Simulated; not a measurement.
# ZrCH3+ (quintet): PBE, revPBE, r2SCAN, B97M-V, PBE0, B3LYP over vertical gaps between states and displaced geometries, def2-SVP, part 2 of 3

The steps go on from the part before.

### 13 r2SCAN, displaced geometry v1

Input file in.yaml:

```yaml
crystal:
  periodic: [false, false, false]
  atoms:
    - {symbol: Zr, position_ang: [-0.358295, 0.000991, 0.001411]}
    - {symbol: C, position_ang: [2.157272, -0.010644, -0.000621]}
    - {symbol: H, position_ang: [2.325020, -1.034122, -0.036545]}
    - {symbol: H, position_ang: [2.215958, 0.532979, 0.921765]}
    - {symbol: H, position_ang: [2.180393, 0.538325, -1.005524]}
basis:
  gaussian: {orbitals: def2-SVP}
total_charge: 1
magnetization: {spin_polarized: true, initial_magnetization: 4}
hamiltonian: {xc: {name: r2SCAN}}
output: {forces: true}
```

Started as:

```
dft run in.yaml --threads 1 --pin off --events-out ev --progress --plain --max-ram 2393MiB
```

The program printed:

```text
Functional definition: r2SCAN
  name "r2SCAN"
  cite "Furness, Kaplan, Ning, Perdew & Sun, J. Phys. Chem. Lett. 11, 8208 (2020) doi:10.1021/acs.jpclett.0c02405"
  cite "Furness, Kaplan, Ning, Perdew & Sun, J. Phys. Chem. Lett. 11, 9248 (2020) doi:10.1021/acs.jpclett.0c03077"
  parent r2scan
  parameter k0 = 0.174
  parameter k1 = 0.065
  parameter a1 = 4.9479
  exchange = r2scan_x(k0 = k0, k1 = k1, a1 = a1)
  correlation = r2scan_c
610 factors; their error is unknown
mean field evaluation 1: about -2344.2938 eV, gradient 3.8e1 eV
mean field evaluation 2: about -2332.2189 eV, gradient 5.0e1 eV
mean field evaluation 4: about -2353.2105 eV, gradient 2.5e0 eV
mean field evaluation 8: about -2353.3972 eV, gradient 1.5e-1 eV
mean field evaluation 16: about -2353.3814 eV, gradient 3.2e-2 eV
mean field evaluation 32: about -2353.3815 eV, gradient 1.6e-2 eV
mean field evaluation 64: about -2353.3864 eV, gradient 9.1e-2 eV
mean field evaluation 96: about -2353.3166 eV, gradient 2.2e-2 eV
mean field evaluation 128: about -2353.3576 eV, gradient 1.6e-1 eV
mean field -2353.38155431 eV, -86.4851769418 hartree, gradient 5.3e-8 eV, S^2 6.006434; 10 other end points of the search recorded, 0 dependent functions left out
the calculation of the forces begins
reference -2353.38157455 eV, -86.4851776854 hartree; 12, 8 occupied and 48, 52 virtual orbitals, 610 factors
Total energy: -2353.38157455 eV, -86.4851776854 hartree
Atom 0 at    -0.358295     0.000991     0.001411 Å, force     0.035568     0.003551    -0.011769 eV/Å
Atom 1 at     2.157272    -0.010644    -0.000621 Å, force    -0.588023     2.429083    -2.174106 eV/Å
Atom 2 at     2.325020    -1.034122    -0.036545 Å, force     0.450092    -2.475788     0.092950 eV/Å
Atom 3 at     2.215958     0.532979     0.921765 Å, force     0.125482     0.520782     0.823585 eV/Å
Atom 4 at     2.180393     0.538325    -1.005524 Å, force    -0.023119    -0.477628     1.269340 eV/Å
Dipole moment:     0.114884     0.006104    -0.008995 e Å
```

Wall time 43 s (1 thread of Arm Neoverse V2, shared host).

From the report: ⟨S²⟩ of the determinant 6.006 (pure quintet: 6.00).

From charge 1, quintet: +0.119 eV.

### 14 r2SCAN, displaced geometry v2

Input file in.yaml:

```yaml
crystal:
  periodic: [false, false, false]
  atoms:
    - {symbol: Zr, position_ang: [-0.338851, 0.000324, -0.002080]}
    - {symbol: C, position_ang: [2.012675, 0.013206, 0.018635]}
    - {symbol: H, position_ang: [2.209079, -1.102006, 0.017144]}
    - {symbol: H, position_ang: [2.285903, 0.472639, 0.963866]}
    - {symbol: H, position_ang: [2.189663, 0.442673, -1.014818]}
basis:
  gaussian: {orbitals: def2-SVP}
total_charge: 1
magnetization: {spin_polarized: true, initial_magnetization: 4}
hamiltonian: {xc: {name: r2SCAN}}
output: {forces: true}
```

The command is unchanged.

The program printed:

```text
Functional definition: r2SCAN
  name "r2SCAN"
  cite "Furness, Kaplan, Ning, Perdew & Sun, J. Phys. Chem. Lett. 11, 8208 (2020) doi:10.1021/acs.jpclett.0c02405"
  cite "Furness, Kaplan, Ning, Perdew & Sun, J. Phys. Chem. Lett. 11, 9248 (2020) doi:10.1021/acs.jpclett.0c03077"
  parent r2scan
  parameter k0 = 0.174
  parameter k1 = 0.065
  parameter a1 = 4.9479
  exchange = r2scan_x(k0 = k0, k1 = k1, a1 = a1)
  correlation = r2scan_c
610 factors; their error is unknown
mean field evaluation 1: about -2343.9602 eV, gradient 3.9e1 eV
mean field evaluation 2: about -2335.2683 eV, gradient 5.1e1 eV
mean field evaluation 4: about -2353.2689 eV, gradient 2.7e0 eV
mean field evaluation 8: about -2353.3151 eV, gradient 1.3e-1 eV
mean field evaluation 16: about -2353.3170 eV, gradient 5.1e-3 eV
mean field evaluation 32: about -2353.3169 eV, gradient 1.5e-4 eV
mean field evaluation 64: about -2353.2777 eV, gradient 1.6e0 eV
mean field evaluation 96: about -2353.2733 eV, gradient 2.2e0 eV
mean field -2353.31689379 eV, -86.4828007114 hartree, gradient 1.9e-6 eV, S^2 6.006058; 10 other end points of the search recorded, 0 dependent functions left out
the calculation of the forces begins
reference -2353.31691433 eV, -86.4828014661 hartree; 12, 8 occupied and 48, 52 virtual orbitals, 610 factors
Total energy: -2353.31691433 eV, -86.4828014661 hartree
Atom 0 at    -0.338851     0.000324    -0.002080 Å, force    -0.639454    -0.005963    -0.010671 eV/Å
Atom 1 at     2.012675     0.013206     0.018635 Å, force     1.678519    -1.652653    -1.395602 eV/Å
Atom 2 at     2.209079    -1.102006     0.017144 Å, force    -0.540870     0.686547     0.074105 eV/Å
Atom 3 at     2.285903     0.472639     0.963866 Å, force    -0.113609     0.760120     0.298108 eV/Å
Atom 4 at     2.189663     0.442673    -1.014818 Å, force    -0.384585     0.211949     1.034061 eV/Å
Dipole moment:     0.184760    -0.018570    -0.008713 e Å
```

Run time: 30 s. Hardware: 1 thread of Arm Neoverse V2, shared host.

From the report: ⟨S²⟩ of the determinant 6.006 (pure quintet: 6.00).

From charge 1, quintet: +0.183 eV.

### 15 B97M-V, charge 1, quintet

Input file in.yaml:

```yaml
crystal:
  periodic: [false, false, false]
  atoms:
    - {symbol: Zr, position_ang: [-0.359400, -0.000644, -0.001303]}
    - {symbol: C, position_ang: [2.157000, 0.003864, 0.007818]}
    - {symbol: H, position_ang: [2.276785, -1.078924, 0.014507]}
    - {symbol: H, position_ang: [2.270499, 0.550991, 0.943015]}
    - {symbol: H, position_ang: [2.277318, 0.540158, -0.932785]}
basis:
  gaussian: {orbitals: def2-SVP}
total_charge: 1
magnetization: {spin_polarized: true, initial_magnetization: 4}
hamiltonian: {xc: {name: B97M-V}}
```

Same command.

The program printed, cut to the lines that bear on the results:

```text
Functional definition: B97M-V
  name "B97M-V"
  cite "Mardirossian & Head-Gordon, J. Chem. Phys. 142, 074111 (2015) doi:10.1063/1.4907719"
  cite "Becke, J. Chem. Phys. 107, 8554 (1997) doi:10.1063/1.475007"
  cite "Vydrov & Van Voorhis, J. Chem. Phys. 133, 244103 (2010) doi:10.1063/1.3521275"
  # Of w^i u^j: cxij and so on, Table III.
[...]
  gx(w, u) = cx00 + cx01*u + cx02*u^2 + (cx10 + cx11*u)*w
[...]
  gos(w, u) = cos00 + cos01*u + cos03*u^3 + cos10*w + cos32*w^3*u^2
[...]
      + integral(e_c_pw_mod_opposite_spin*gos(b97_w_opposite, b97_u_opposite)) + vv10(b, c)
610 factors; their error is unknown
[...]
mean field -2353.73062072 eV, -86.4980048957 hartree, gradient 6.7e-6 eV, S^2 6.004119; 12 other end points of the search recorded, 0 dependent functions left out
reference -2353.73069968 eV, -86.4980077972 hartree; 12, 8 occupied and 48, 52 virtual orbitals, 610 factors
Total energy: -2353.73069968 eV, -86.4980077972 hartree
```

Wall time 1.8 min (1 thread of Arm Neoverse V2, shared host); peak memory 0.3 GiB.

From the report: ⟨S²⟩ of the determinant 6.004 (pure quintet: 6.00).

### 16 B97M-V, charge 1, triplet

in.yaml, as its differences from that of step 15:

```diff
@@ -11,3 +11,3 @@
 total_charge: 1
-magnetization: {spin_polarized: true, initial_magnetization: 4}
+magnetization: {spin_polarized: true, initial_magnetization: 2}
 hamiltonian: {xc: {name: B97M-V}}
```

Launched as before.

The program printed, cut to the lines that bear on the results:

```text
Functional definition: B97M-V
  name "B97M-V"
  cite "Mardirossian & Head-Gordon, J. Chem. Phys. 142, 074111 (2015) doi:10.1063/1.4907719"
  cite "Becke, J. Chem. Phys. 107, 8554 (1997) doi:10.1063/1.475007"
  cite "Vydrov & Van Voorhis, J. Chem. Phys. 133, 244103 (2010) doi:10.1063/1.3521275"
  # Of w^i u^j: cxij and so on, Table III.
[...]
  gx(w, u) = cx00 + cx01*u + cx02*u^2 + (cx10 + cx11*u)*w
[...]
  gos(w, u) = cos00 + cos01*u + cos03*u^3 + cos10*w + cos32*w^3*u^2
[...]
      + integral(e_c_pw_mod_opposite_spin*gos(b97_w_opposite, b97_u_opposite)) + vv10(b, c)
610 factors; their error is unknown
[...]
mean field -2355.01515494 eV, -86.5452106575 hartree, gradient 5.3e-6 eV, S^2 2.053849; 12 other end points of the search recorded, 0 dependent functions left out
reference -2355.01522435 eV, -86.5452132081 hartree; 11, 9 occupied and 49, 51 virtual orbitals, 610 factors
Total energy: -2355.01522435 eV, -86.5452132081 hartree
```

Run time: 4.2 min. Hardware: 1 thread of Arm Neoverse V2, shared host; peak memory 0.3 GiB.

From the report: ⟨S²⟩ of the determinant 2.054 (pure triplet: 2.00).

From charge 1, quintet: -1.285 eV.

### 17 PBE0, charge 1, quintet

in.yaml, as its differences from that of step 16:

```diff
@@ -11,3 +11,4 @@
 total_charge: 1
-magnetization: {spin_polarized: true, initial_magnetization: 2}
-hamiltonian: {xc: {name: B97M-V}}
+magnetization: {spin_polarized: true, initial_magnetization: 4}
+hamiltonian: {xc: {name: PBE0}}
+output: {orbitals: {seedname: orbitals}}
```

The command is unchanged.

The program printed, cut to the lines that bear on the results:

```text
Functional definition: PBE0
  name "PBE0"
  cite "Adamo & Barone, J. Chem. Phys. 110, 6158 (1999) doi:10.1063/1.478522"
  cite "Perdew, Burke & Ernzerhof, Phys. Rev. Lett. 77, 3865 (1996) doi:10.1103/PhysRevLett.77.3865"
  parent pbe
[...]
685 factors; their error is unknown
[...]
mean field -2351.79654920 eV, -86.4269290781 hartree, gradient 9.4e-6 eV, S^2 6.004271; 5 other end points of the search recorded, 0 dependent functions left out
reference -2351.79658778 eV, -86.4269304960 hartree; 12, 8 occupied and 48, 52 virtual orbitals, 685 factors
Total energy: -2351.79658778 eV, -86.4269304960 hartree
```

It took 8 s on 1 thread of Arm Neoverse V2, shared host.

From the report: ⟨S²⟩ of the determinant 6.004 (pure quintet: 6.00).

### 18 PBE0, charge 1, triplet

in.yaml, as its differences from that of step 17:

```diff
@@ -11,3 +11,3 @@
 total_charge: 1
-magnetization: {spin_polarized: true, initial_magnetization: 4}
+magnetization: {spin_polarized: true, initial_magnetization: 2}
 hamiltonian: {xc: {name: PBE0}}
```

Launched as before.

The program printed, cut to the lines that bear on the results:

```text
Functional definition: PBE0
  name "PBE0"
  cite "Adamo & Barone, J. Chem. Phys. 110, 6158 (1999) doi:10.1063/1.478522"
  cite "Perdew, Burke & Ernzerhof, Phys. Rev. Lett. 77, 3865 (1996) doi:10.1103/PhysRevLett.77.3865"
  parent pbe
[...]
685 factors; their error is unknown
[...]
mean field -2352.96180334 eV, -86.4697513778 hartree, gradient 8.2e-6 eV, S^2 2.034395; 5 other end points of the search recorded, 0 dependent functions left out
reference -2352.96183828 eV, -86.4697526619 hartree; 11, 9 occupied and 49, 51 virtual orbitals, 685 factors
Total energy: -2352.96183828 eV, -86.4697526619 hartree
```

Run time: 19 s. Hardware: 1 thread of Arm Neoverse V2, shared host.

From the report: ⟨S²⟩ of the determinant 2.034 (pure triplet: 2.00).

From charge 1, quintet: -1.165 eV.

### 19 PBE0, charge 1, septet

in.yaml, as its differences from that of step 18:

```diff
@@ -11,3 +11,3 @@
 total_charge: 1
-magnetization: {spin_polarized: true, initial_magnetization: 2}
+magnetization: {spin_polarized: true, initial_magnetization: 6}
 hamiltonian: {xc: {name: PBE0}}
```

The command is unchanged.

The program printed, cut to the lines that bear on the results:

```text
Functional definition: PBE0
  name "PBE0"
  cite "Adamo & Barone, J. Chem. Phys. 110, 6158 (1999) doi:10.1063/1.478522"
  cite "Perdew, Burke & Ernzerhof, Phys. Rev. Lett. 77, 3865 (1996) doi:10.1103/PhysRevLett.77.3865"
  parent pbe
[...]
685 factors; their error is unknown
[...]
mean field -2341.73292294 eV, -86.0570976343 hartree, gradient 7.0e-6 eV, S^2 12.004694; 4 other end points of the search recorded, 0 dependent functions left out
reference -2341.73297349 eV, -86.0570994922 hartree; 13, 7 occupied and 47, 53 virtual orbitals, 685 factors
Total energy: -2341.73297349 eV, -86.0570994922 hartree
```

Run time: 16 s. Hardware: 1 thread of Arm Neoverse V2, shared host.

From the report: ⟨S²⟩ of the determinant 12.005 (pure septet: 12.00).

From charge 1, quintet: +10.064 eV.

The fields below are evaluated on a grid from the run's orbitals.

Frontier orbitals at PBE0/def2-SVP (alpha spin), with the share of their density that lies nearest to each atom:

| orbital | energy (eV) | lies on |
| --- | --- | --- |
| HOMO-1 | -8.61 | Zr1 88 % |
| HOMO | -8.41 | Zr1 94 % |
| LUMO | -5.61 | Zr1 36 %; H3 34 %; C2 11 % |

ELF in a plane through or near 2 of the atoms.

Ten even steps from ' ' (0.00) to '@' (0.96):
```
                                                        
                                                        
            ....::::::::..                              
      ..::------==++++==..                              
    ..::--======++++**==..                              
    ::--====----==++++--..  --##**==                    
    ::----==------====--..::##@@@@##..                  
      ....==********--....**@@@@@@%%--..                
          ++%%%%%%%%--..::##%%@@@@%%==....              
          ++%%..::##--  --##--====##++--..              
          ++%%  ..##--  --##--::==##++--..              
          ++%%%%%%%%--..::##%%%%@@%%==....              
      ....==********--....**@@@@@@%%--..                
    ::----==------==++--..::##@@@@##..                  
    ::--======--==++++--..  --##**==                    
    ..::--========++**==..                              
      ..::------==++++==..                              
            ....::::::::..                              
                                                        
                                                        
```
The map spans 9.4 Å across and 7.1 Å up, centred on the molecule. Atoms in the plane (x, y in Å): Zr1 (-2.1, 0.0), C2 (0.4, 0.0).

log10 of the density (e/Å³) in the same plane.

Ten even steps from ' ' (-4.0) to '@' (1.1):
```
          ..................                            
    ......::::::::::::::::........                      
    ..::::::------------::::::......                    
....::------==========----------::::....                
..::------================----------::....              
::::--====++++++++++++++==++++++++==--::::              
::::--==++++********++++++++******++==--::..            
::--====++**##%%%%##********######**++==--::..          
::::--==++##%%%%%%%%##****##%%%%####++==--::..          
..::--==++##%%%%%%@@##****##@@@@%%##++==--::..          
..::--==++##%%##%%@@##****##@@@@%%##++==--::..          
::::--==++##%%%%%%%%##****##%%%%####++==--::..          
::--====++**##%%%%##********######**++==--::..          
::::--==++++********++++++++******++==--::..            
::::--====++++++++++++++==++++++++==--::::              
..::------================----==----::....              
....::------==========----------::::....                
    ..::::::------------::::::......                    
    ......::::::::::::::::........                      
          ..................                            
```
The map spans 9.4 Å across and 7.1 Å up, centred on the molecule. Atoms in the plane (x, y in Å): Zr1 (-2.1, 0.0), C2 (0.4, 0.0).

On the surface of density 0.002 e/bohr³ the electrostatic potential runs from 4.18 V near Zr1 to 8.63 V near H3.

The spin density lies nearest to Zr1 58 %; C2 18 %; H3 12 %; H4, H5 about 6 % each.

[end of part 2 of 3]
